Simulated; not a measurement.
# O on a Os(111) slab cut from the Fm-3m phase: a line through a two-coordinate scan

Aim: follow the energy of O on a Os(111) slab cut from the Fm-3m phase (3 atoms of substrate and one adsorbate in a 1 × 1 cell) along one coordinate, position of O4 along the long diagonal of the hexagonal surface cell, from above Os3, with the other held at height of O4 above the plane of Os3 = 2.25 Å.

Method: DFT PBE, scalar-relativistic, plane waves, PAW.

33 further runs of the same task are left out: 1 that didn't finish, 32 set aside as unsound or not needed.

## Step 1: The system as given

Symmetry: P3m1, No. 156, trigonal system. Conventional cell: a = 2.726 Å, b = 2.726 Å, c = 21.287 Å, α = 90.00°, β = 90.00°, γ = 120.00°. Os (site symmetry 3m) is surrounded by 9 Os at 2.66 to 2.73 Å. Os (site symmetry 3m) is surrounded by 12 Os at 2.66 to 2.73 Å. Os (site symmetry 3m) has 1 O at 2.25 Å as nearest neighbours. O (site symmetry 3m) has 1 Os at 2.25 Å as nearest neighbours.

Structure file:

```cif
data_structure
_symmetry_space_group_name_H-M 'P 1'
_symmetry_Int_Tables_number 1
_cell_length_a 2.7264
_cell_length_b 2.7264
_cell_length_c 21.2868
_cell_angle_alpha 90.000
_cell_angle_beta 90.000
_cell_angle_gamma 120.000
_cell_volume 137.03
loop_
_atom_site_label
_atom_site_type_symbol
_atom_site_fract_x
_atom_site_fract_y
_atom_site_fract_z
_atom_site_occupancy
Os1 Os 0.66667 0.33333 0.18791 1
Os2 Os 0.33333 0.66667 0.28860 1
Os3 Os 0.00000 0.00000 0.38929 1
O1 O 0.00000 0.00000 0.49499 1
```

This is the geometry of the first run shown, built on a cell relaxed beforehand with the same method.

## Step 2: What is varied

Atoms count from 1 in the order of the input.

O is moved along a line over the surface and along the normal, above a rigid substrate.

First coordinate, position of O4 along the long diagonal of the hexagonal surface cell, from above Os3: 9 values from 0.00 to 4.20 Å, periodic. Second coordinate, height of O4 above the plane of Os3: 8 values from 0.95 to 3.85 Å.

Nothing else is relaxed. Points are written as (first, second).

## Step 3: Grid point (0.00 Å, 2.25 Å)

A dipole layer in the vacuum cancels the field that periodic copies would set up if the slab's two faces differ.

The input, input.yaml:

```yaml
crystal:
  lattice:
    - [2.7264182952, 0.0, 0.0]
    - [-1.3632091476, 2.361147505, 0.0]
    - [0.0, 0.0, 21.2867943018]
  atoms:
    - { symbol: Os, position: [0.6666666667, 0.3333333333, 0.1879099287] }
    - { symbol: Os, position: [0.3333333333, 0.6666666667, 0.2886025112] }
    - { symbol: Os, position: [0.0, 0.0, 0.3892927316] }
    - { symbol: O, position: [0.0, 0.0, 0.4949920666], spin: 2.0 }
basis:
  ecutwfc: 420
kpoints:
  mp_grid: { grid: [12, 12, 1] }
hamiltonian:
  xc: pbe
scf:
  occupations: { method: gaussian, width: 0.1 }
output:
  forces: true
  eigenvalues: true
  populations: true
magnetization:
  spin_polarized: true
efield:
  axis: 3
  dipole_correction: true
  ramp_width: 0.04
```

Started as:

```sh
$ dft run input.yaml --threads 1 --pin off --max-ram 3072MiB --backend cpu --events-out ev --progress --plain --runs-dir out
```

Log, shortened:

```text
Warning: RAYON_NUM_THREADS=1 ignored (pool sized by the plan → 1); use --threads N
[...]
Pseudopotentials: kind: paw
Pseudopotential: Os, paw, valence charge 16, recommended cutoff 420 eV (normal), Os.paw
Pseudopotential: O, paw, valence charge 6, recommended cutoff 420 eV (normal), O.paw
Functional definition: PBE
[...]
Crystal: 4 atoms, lattice volume = 137.033 Å³
Basis set: ecut = 420 eV, 2705 PW (Γ), exchange–correlation on 40×40×288 points (8 copies of the dense FFT grid, shifted against one another)
Bands: 34, of which v1, the nominal top of the filled ones, is band 27 counted from 1 (26 counted from 0)
Symmetry: 6 space group operations
k-points: 19 of 144 (time reversal used)
[...]
Starting moments: Σ|m| = 2 μB on 1 of 4 sites
[...]
SCF iter   1: F=—  HF=-34715.986437 eV  |F-HF|=—  |Δ(HF+E_count)|=         —  Δρ=3.31e-2 (↑2.25e-2 ↓3.31e-2)  dr2=4.13e0  dr2_m=5.09e-1  M=1.107 μB ∫|m|=1.256 μB  β_m=0.67  ethr=3.10e-3  p=-0.000 e·Å  D=-1.49e-6 V/Å  ΔV_dip=0.00 eV  dr2_dipole=1.35e0  V_vac-E_F(+/−)=6.98/6.98 eV  [...]
spin=Collinear: LDOS preconditioning applied to the charge; magnetization (m = ρ↑ − ρ↓) channel mixes plain (no charge-response kernel on spin).
[...]
density mixer auto → msr1: a metal under ldos (density of states about μ 1.88 of a free-electron gas's, 14 screened modes)
[...]
SCF iter  13: F=-34715.446390 eV  HF=-34715.446390 eV  |F-HF|=7.20e-10  |Δ(HF+E_count)|=   1.28e-8  Δρ=9.03e-7 (↑6.76e-7 ↓9.03e-7)  dr2=3.58e-9  dr2_m=3.71e-10  M=1.331 μB ∫|m|=1.517 μB  ethr=3.84e-11  p=-0.113 e·Å  D=-1.49e-1 V/Å  ΔV_dip=3.18 eV  dr2_dipole=2.99e-10  [...]
SCF converged after 13 iterations
Magnetization: 1.3312 μB (27.6656 up, 26.3344 down)
Absolute magnetization: 1.5174 μB (∫|ρ↑−ρ↓|, with the PAW one-centre terms)
Spin contamination: 0.1325 ħ² per cell (⟨S²⟩ above its minimum at these occupations)
Per-site moments (μB) at R_I (Å): [(0.1079908030932178, 1.096974295390348), (0.03666986356691426, 1.0969575780972838), (-0.051763703309956874, 0.928125000817595), (1.1592468997571044, 0.928125000817595)]
Free energy (F): -34715.446390 eV
[...]
E sigma→0 (E₀):  -34715.436182 eV
Entropy (-TS):   -0.020416 eV (-5.104 meV/atom)
Fermi energy:    3.701224 eV
Dipole field:    D = -0.149283 V/Å  (p = -0.113051 e·Å, saw-weighted, corrected)
Work function:   Φ+ = 8.6087 eV   Φ− = 5.4309 eV
Levels:          The Fermi level and band energies are counted from a zero that moves with the ramp; work functions are not
[...]
--- Forces (eV/Å), atoms counted from 1 ---
  atom   1  Os    -0.00000000    -0.00000000    -0.25463629
  atom   2  Os     0.00000000    -0.00000000     0.16747454
  atom   3  Os     0.00000000     0.00000000     3.20145643
  atom   4  O     -0.00000000    -0.00000000    -3.11430450
[...]
--- Band table (eV; the first three rows and the last of 38) ---
[...]
--- Löwdin populations: 4 sites ---
  site symbol       q [e]    m [muB]
     0     Os     15.8762     0.1347
     1     Os     15.7444     0.0385
     2     Os     15.6151    -0.0867
     3      O      6.2448     1.2510
  spilling = 0.009620 (of n_electrons = 54.000000)
```

Run time: 6.9 s. Hardware: 1 thread of AMD EPYC 9R45 (Zen 5), shared host; peak memory 0.56 GiB.

This gives work function 8.61 eV (top face), 5.43 eV (bottom face); dipole along +c -0.113 e·Å per cell.

## Step 4: Grid point (1.05 Å, 2.25 Å)

Edit input.yaml of step 3 so:

```diff
@@ -9,3 +9,3 @@
     - { symbol: Os, position: [0.0, 0.0, 0.3892927316] }
-    - { symbol: O, position: [0.0, 0.0, 0.4949920666], spin: 2.0 }
+    - { symbol: O, position: [0.2222222222, -0.2222222222, 0.4949920666], spin: 2.0 }
 basis:
```

Started as:

```sh
$ dft run input.yaml --threads 1 --pin off --max-ram 3072MiB --backend cpu --events-out ev --progress --plain --runs-dir out
```

Log, shortened:

```text
[...]
SCF converged after 12 iterations
Magnetization: 1.5561 μB (27.7781 up, 26.2219 down)
Absolute magnetization: 1.7001 μB (∫|ρ↑−ρ↓|, with the PAW one-centre terms)
Spin contamination: 0.0911 ħ² per cell (⟨S²⟩ above its minimum at these occupations)
Per-site moments (μB) at R_I (Å): [(0.06578426382535704, 1.096974295352202), (-0.016504044457441972, 1.0969575780582739), (0.10118507509817676, 1.0241086617635817), (1.3632244996221885, 1.0241086617635817)]
Free energy (F): -34714.847993 eV
[...]
E sigma→0 (E₀):  -34714.839889 eV
Entropy (-TS):   -0.016210 eV (-4.052 meV/atom)
Fermi energy:    3.924195 eV
Dipole field:    D = -0.123790 V/Å  (p = -0.093746 e·Å, saw-weighted, corrected)
Work function:   Φ+ = 8.0726 eV   Φ− = 5.4374 eV
Levels:          The Fermi level and band energies are counted from a zero that moves with the ramp; work functions are not
[...]
--- Forces (eV/Å), atoms counted from 1 ---
  atom   1  Os     0.00744799    -0.00430010    -0.25385467
  atom   2  Os    -0.16611944     0.09590911     0.43458065
  atom   3  Os     0.71279175    -0.41153051     1.97654545
  atom   4  O     -0.55412186     0.31992240    -2.15726507
[...]
--- Band table (eV; the first three rows and the last of 86) ---
[...]
--- Löwdin populations: 4 sites ---
  site symbol       q [e]    m [muB]
     0     Os     15.8731     0.0790
     1     Os     15.7180    -0.0245
     2     Os     15.6380     0.0948
     3      O      6.2541     1.4230
  spilling = 0.009571 (of n_electrons = 54.000000)
```

It took 16 s on 1 thread of AMD EPYC 9R45 (Zen 5), shared host; peak memory 0.67 GiB.

This gives work function 8.07 eV (top face), 5.44 eV (bottom face); dipole along +c -0.094 e·Å per cell.

## Step 5: Point (1.57 Å, 2.25 Å)

Edit input.yaml of step 4 so:

```diff
@@ -9,3 +9,3 @@
     - { symbol: Os, position: [0.0, 0.0, 0.3892927316] }
-    - { symbol: O, position: [0.2222222222, -0.2222222222, 0.4949920666], spin: 2.0 }
+    - { symbol: O, position: [0.3333333333, -0.3333333333, 0.4949920666], spin: 2.0 }
 basis:
```

Started as:

```sh
$ dft run input.yaml --threads 1 --pin off --max-ram 3072MiB --backend cpu --events-out ev --progress --plain --runs-dir out
```

Log, shortened:

```text
Warning: RAYON_NUM_THREADS=1 ignored (pool sized by the plan → 1); use --threads N
[...]
[... 4 set-up lines as earlier in the session ...]
[...]
Crystal: 4 atoms, lattice volume = 137.033 Å³
Basis set: ecut = 420 eV, 2705 PW (Γ), exchange–correlation on 40×40×288 points (8 copies of the dense FFT grid, shifted against one another)
Bands: 34, of which v1, the nominal top of the filled ones, is band 27 counted from 1 (26 counted from 0)
[... 1 set-up line as earlier in the session ...]
k-points: 19 of 144 (time reversal used)
[...]
Starting moments: Σ|m| = 2 μB on 1 of 4 sites
[...]
Free energy (F): -34714.665482 eV
[...]
E sigma→0 (E₀):  -34714.655765 eV
Entropy (-TS):   -0.019434 eV (-4.858 meV/atom)
Fermi energy:    3.966464 eV
Dipole field:    D = -0.120716 V/Å  (p = -0.091417 e·Å, saw-weighted, corrected)
Work function:   Φ+ = 7.9927 eV   Φ− = 5.4231 eV
Levels:          The Fermi level and band energies are counted from a zero that moves with the ramp; work functions are not
[...]
--- Forces (eV/Å), atoms counted from 1 ---
  atom   1  Os    -0.00000000    -0.00000000    -0.23225942
  atom   2  Os     0.00000000    -0.00000000     0.43883462
  atom   3  Os     0.00000000     0.00000000     1.68714315
  atom   4  O     -0.00000000    -0.00000000    -1.89375612
[...]
--- Band table (eV; the first three rows and the last of 38) ---
[...]
--- Löwdin populations: 4 sites ---
  site symbol       q [e]    m [muB]
     0     Os     15.8672     0.0815
     1     Os     15.7114    -0.0321
     2     Os     15.6434     0.1113
     3      O      6.2596     1.4621
  spilling = 0.009600 (of n_electrons = 54.000000)
```

Run time: 7.3 s. Hardware: 1 thread of AMD EPYC 9R45 (Zen 5), shared host; peak memory 0.56 GiB.

This gives work function 7.99 eV (top face), 5.42 eV (bottom face); dipole along +c -0.091 e·Å per cell.

## Step 6: Grid point (2.10 Å, 2.25 Å)

Edit input.yaml of step 5 so:

```diff
@@ -9,3 +9,3 @@
     - { symbol: Os, position: [0.0, 0.0, 0.3892927316] }
-    - { symbol: O, position: [0.3333333333, -0.3333333333, 0.4949920666], spin: 2.0 }
+    - { symbol: O, position: [0.4444444444, -0.4444444444, 0.4949920666], spin: 2.0 }
 basis:
```

Started as:

```sh
$ dft run input.yaml --threads 1 --pin off --max-ram 3072MiB --backend cpu --events-out ev --progress --plain --runs-dir out
```

Log, shortened:

```text
[...]
SCF converged after 12 iterations
Magnetization: 1.5107 μB (27.7554 up, 26.2446 down)
Absolute magnetization: 1.6920 μB (∫|ρ↑−ρ↓|, with the PAW one-centre terms)
Spin contamination: 0.1163 ħ² per cell (⟨S²⟩ above its minimum at these occupations)
Per-site moments (μB) at R_I (Å): [(0.06994778391202076, 1.096974295352202), (-0.02201864660509523, 1.0969575780582739), (0.07083377569185065, 1.0905665736913128), (1.3785042546909374, 1.0905665736913128)]
Free energy (F): -34714.756783 eV
[...]
E sigma→0 (E₀):  -34714.748323 eV
Entropy (-TS):   -0.016920 eV (-4.230 meV/atom)
Fermi energy:    3.901708 eV
Dipole field:    D = -0.126489 V/Å  (p = -0.095790 e·Å, saw-weighted, corrected)
Work function:   Φ+ = 8.1313 eV   Φ− = 5.4387 eV
Levels:          The Fermi level and band energies are counted from a zero that moves with the ramp; work functions are not
[...]
--- Forces (eV/Å), atoms counted from 1 ---
  atom   1  Os    -0.00443840     0.00256251    -0.24821912
  atom   2  Os     0.03594914    -0.02075524     0.46706810
  atom   3  Os    -0.20730876     0.11968977     1.86241297
  atom   4  O      0.17579786    -0.10149694    -2.08126485
[...]
--- Band table (eV; the first three rows and the last of 86) ---
[...]
--- Löwdin populations: 4 sites ---
  site symbol       q [e]    m [muB]
     0     Os     15.8740     0.0853
     1     Os     15.7147    -0.0325
     2     Os     15.6364     0.0518
     3      O      6.2595     1.4219
  spilling = 0.009544 (of n_electrons = 54.000000)
```

Wall time 15 s (1 thread of AMD EPYC 9R45 (Zen 5), shared host); peak memory 0.67 GiB.

Read from this run: work function 8.13 eV (top face), 5.44 eV (bottom face); dipole along +c -0.096 e·Å per cell.

## Step 7: Point (2.62 Å, 2.25 Å)

Edit input.yaml of step 6 so:

```diff
@@ -9,3 +9,3 @@
     - { symbol: Os, position: [0.0, 0.0, 0.3892927316] }
-    - { symbol: O, position: [0.4444444444, -0.4444444444, 0.4949920666], spin: 2.0 }
+    - { symbol: O, position: [0.5555555556, -0.5555555556, 0.4949920666], spin: 2.0 }
 basis:
```

Started as:

```sh
$ dft run input.yaml --threads 1 --pin off --max-ram 3072MiB --backend cpu --events-out ev --progress --plain --runs-dir out
```

Log, shortened:

```text
Warning: RAYON_NUM_THREADS=1 ignored (pool sized by the plan → 1); use --threads N
[...]
[... 4 set-up lines as earlier in the session ...]
[...]
Crystal: 4 atoms, lattice volume = 137.033 Å³
Basis set: ecut = 420 eV, 2705 PW (Γ), exchange–correlation on 40×40×288 points (8 copies of the dense FFT grid, shifted against one another)
Bands: 34, of which v1, the nominal top of the filled ones, is band 27 counted from 1 (26 counted from 0)
Symmetry: 2 space group operations
k-points: 43 of 144 (time reversal used)
[...]
Starting moments: Σ|m| = 2 μB on 1 of 4 sites
[...]
Free energy (F): -34714.780368 eV
[...]
E sigma→0 (E₀):  -34714.771792 eV
Entropy (-TS):   -0.017153 eV (-4.288 meV/atom)
Fermi energy:    3.871788 eV
Dipole field:    D = -0.129060 V/Å  (p = -0.097736 e·Å, saw-weighted, corrected)
Work function:   Φ+ = 8.1933 eV   Φ− = 5.4461 eV
Levels:          The Fermi level and band energies are counted from a zero that moves with the ramp; work functions are not
[...]
--- Forces (eV/Å), atoms counted from 1 ---
  atom   1  Os    -0.00501114     0.00289318    -0.28093884
  atom   2  Os    -0.04680617     0.02702355     0.53226461
  atom   3  Os     0.15853138    -0.09152813     1.89547371
  atom   4  O     -0.10671474     0.06161179    -2.14680248
[...]
--- Band table (eV; the first three rows and the last of 86) ---
[...]
--- Löwdin populations: 4 sites ---
  site symbol       q [e]    m [muB]
     0     Os     15.8770     0.0930
     1     Os     15.7158    -0.0405
     2     Os     15.6327     0.0214
     3      O      6.2619     1.4025
  spilling = 0.009493 (of n_electrons = 54.000000)
```

It took 16 s on 1 thread of AMD EPYC 9R45 (Zen 5), shared host; peak memory 0.67 GiB.

From the log: work function 8.19 eV (top face), 5.45 eV (bottom face); dipole along +c -0.098 e·Å per cell.

## Step 8: Grid point (3.15 Å, 2.25 Å)

Edit input.yaml of step 7 so:

```diff
@@ -9,3 +9,3 @@
     - { symbol: Os, position: [0.0, 0.0, 0.3892927316] }
-    - { symbol: O, position: [0.5555555556, -0.5555555556, 0.4949920666], spin: 2.0 }
+    - { symbol: O, position: [0.6666666667, -0.6666666667, 0.4949920666], spin: 2.0 }
 basis:
```

Started as:

```sh
$ dft run input.yaml --threads 1 --pin off --max-ram 3072MiB --backend cpu --events-out ev --progress --plain --runs-dir out
```

Log, shortened:

```text
Warning: RAYON_NUM_THREADS=1 ignored (pool sized by the plan → 1); use --threads N
[...]
[... 4 set-up lines as earlier in the session ...]
[...]
Crystal: 4 atoms, lattice volume = 137.033 Å³
Basis set: ecut = 420 eV, 2705 PW (Γ), exchange–correlation on 40×40×288 points (8 copies of the dense FFT grid, shifted against one another)
Bands: 34, of which v1, the nominal top of the filled ones, is band 27 counted from 1 (26 counted from 0)
[... 1 set-up line as earlier in the session ...]
k-points: 19 of 144 (time reversal used)
[...]
Starting moments: Σ|m| = 2 μB on 1 of 4 sites
[...]
Free energy (F): -34714.720746 eV
[...]
E sigma→0 (E₀):  -34714.711611 eV
Entropy (-TS):   -0.018270 eV (-4.568 meV/atom)
Fermi energy:    3.919308 eV
Dipole field:    D = -0.124010 V/Å  (p = -0.093912 e·Å, saw-weighted, corrected)
Work function:   Φ+ = 8.0837 eV   Φ− = 5.4439 eV
Levels:          The Fermi level and band energies are counted from a zero that moves with the ramp; work functions are not
[...]
--- Forces (eV/Å), atoms counted from 1 ---
  atom   1  Os    -0.00000000    -0.00000000    -0.27481215
  atom   2  Os     0.00000000    -0.00000000     0.57349452
  atom   3  Os     0.00000000     0.00000000     1.76241811
  atom   4  O     -0.00000000    -0.00000000    -2.06111393
[...]
--- Band table (eV; the first three rows and the last of 38) ---
[...]
--- Löwdin populations: 4 sites ---
  site symbol       q [e]    m [muB]
     0     Os     15.8743     0.0876
     1     Os     15.7114    -0.0477
     2     Os     15.6371     0.0620
     3      O      6.2636     1.4304
  spilling = 0.009512 (of n_electrons = 54.000000)
```

It took 6.8 s on 1 thread of AMD EPYC 9R45 (Zen 5), shared host; peak memory 0.57 GiB.

Read from this run: work function 8.08 eV (top face), 5.44 eV (bottom face); dipole along +c -0.094 e·Å per cell.

## Step 9: Grid point (4.20 Å, 2.25 Å)

Edit input.yaml of step 8 so:

```diff
@@ -9,3 +9,3 @@
     - { symbol: Os, position: [0.0, 0.0, 0.3892927316] }
-    - { symbol: O, position: [0.6666666667, -0.6666666667, 0.4949920666], spin: 2.0 }
+    - { symbol: O, position: [0.8888888889, -0.8888888889, 0.4949920666], spin: 2.0 }
 basis:
```

Started as:

```sh
$ dft run input.yaml --threads 1 --pin off --max-ram 3072MiB --backend cpu --events-out ev --progress --plain --runs-dir out
```

Log, shortened:

```text
[...]
SCF converged after 12 iterations
Magnetization: 1.3921 μB (27.6960 up, 26.3040 down)
Absolute magnetization: 1.5238 μB (∫|ρ↑−ρ↓|, with the PAW one-centre terms)
Spin contamination: 0.1210 ħ² per cell (⟨S²⟩ above its minimum at these occupations)
Per-site moments (μB) at R_I (Å): [(0.08052865373367508, 1.096974295352202), (0.008384128379387502, 1.0969575780582739), (-0.003624591022642793, 0.9530276232259975), (1.2365827434199406, 0.9530276232259975)]
Free energy (F): -34715.231852 eV
[...]
E sigma→0 (E₀):  -34715.222481 eV
Entropy (-TS):   -0.018742 eV (-4.685 meV/atom)
Fermi energy:    3.776072 eV
Dipole field:    D = -0.140441 V/Å  (p = -0.106355 e·Å, saw-weighted, corrected)
Work function:   Φ+ = 8.4269 eV   Φ− = 5.4374 eV
Levels:          The Fermi level and band energies are counted from a zero that moves with the ramp; work functions are not
[...]
--- Forces (eV/Å), atoms counted from 1 ---
  atom   1  Os     0.00215076    -0.00124174    -0.27068308
  atom   2  Os     0.19759888    -0.11408377     0.30298341
  atom   3  Os    -0.80812516     0.46657128     2.71267262
  atom   4  O      0.60837692    -0.35124658    -2.74498541
[...]
--- Band table (eV; the first three rows and the last of 86) ---
[...]
--- Löwdin populations: 4 sites ---
  site symbol       q [e]    m [muB]
     0     Os     15.8763     0.1005
     1     Os     15.7350     0.0056
     2     Os     15.6224    -0.0243
     3      O      6.2483     1.3204
  spilling = 0.009594 (of n_electrons = 54.000000)
```

Run time: 15 s. Hardware: 1 thread of AMD EPYC 9R45 (Zen 5), shared host; peak memory 0.67 GiB.

From the log: work function 8.43 eV (top face), 5.44 eV (bottom face); dipole along +c -0.106 e·Å per cell.

## Step 10: What came out

| position of O4 along the long diagonal of the hexagonal surface cell, from above Os3 (Å) | step | energy (eV) | slope (eV per Å) | magnetic moment (μB per cell) | work function of the top face (eV) | dipole moment (e·Å) |
| --- | --- | --- | --- | --- | --- | --- |
| 0.00 | 3 | 0.00 | 0.00 | 1.33 | 8.61 | −0.113 |
| 0.52 | – | 0.22 | 0.70 | 1.46 | 8.36 | −0.104 |
| 1.05 | 4 | 0.60 | 0.64 | 1.56 | 8.07 | −0.094 |
| 1.57 | 5 | 0.78 | 0.00 | 1.60 | 7.99 | −0.091 |
| 2.10 | 6 | 0.69 | −0.20 | 1.51 | 8.13 | −0.096 |
| 2.62 | 7 | 0.67 | 0.12 | 1.46 | 8.19 | −0.098 |
| 3.15 | 8 | 0.73 | 0.00 | 1.51 | 8.08 | −0.094 |
| 3.67 | – | 0.58 | −0.56 | 1.48 | 8.16 | −0.097 |
| 4.20 | 9 | 0.21 | −0.70 | 1.39 | 8.43 | −0.106 |

Energies count from the lowest point of the line. Rows without a step come from runs not printed here or follow by symmetry. Slopes come from the forces (and the stress, where the cell changes), not from differences of energies.

The lowest point of the line is at 0.00 Å. The line crosses 2 dips; the next, at 2.62 Å, lies 0.67 eV higher. The highest point computed, at 1.57 Å, lies 0.78 eV above the lowest. This is one cut through a surface in two coordinates; the map's lowest point lies off it. The host is rigid and the atom is kept to this plane, so wells and barriers of the map are not those of diffusion. The runs treat Os without spin-orbit coupling.
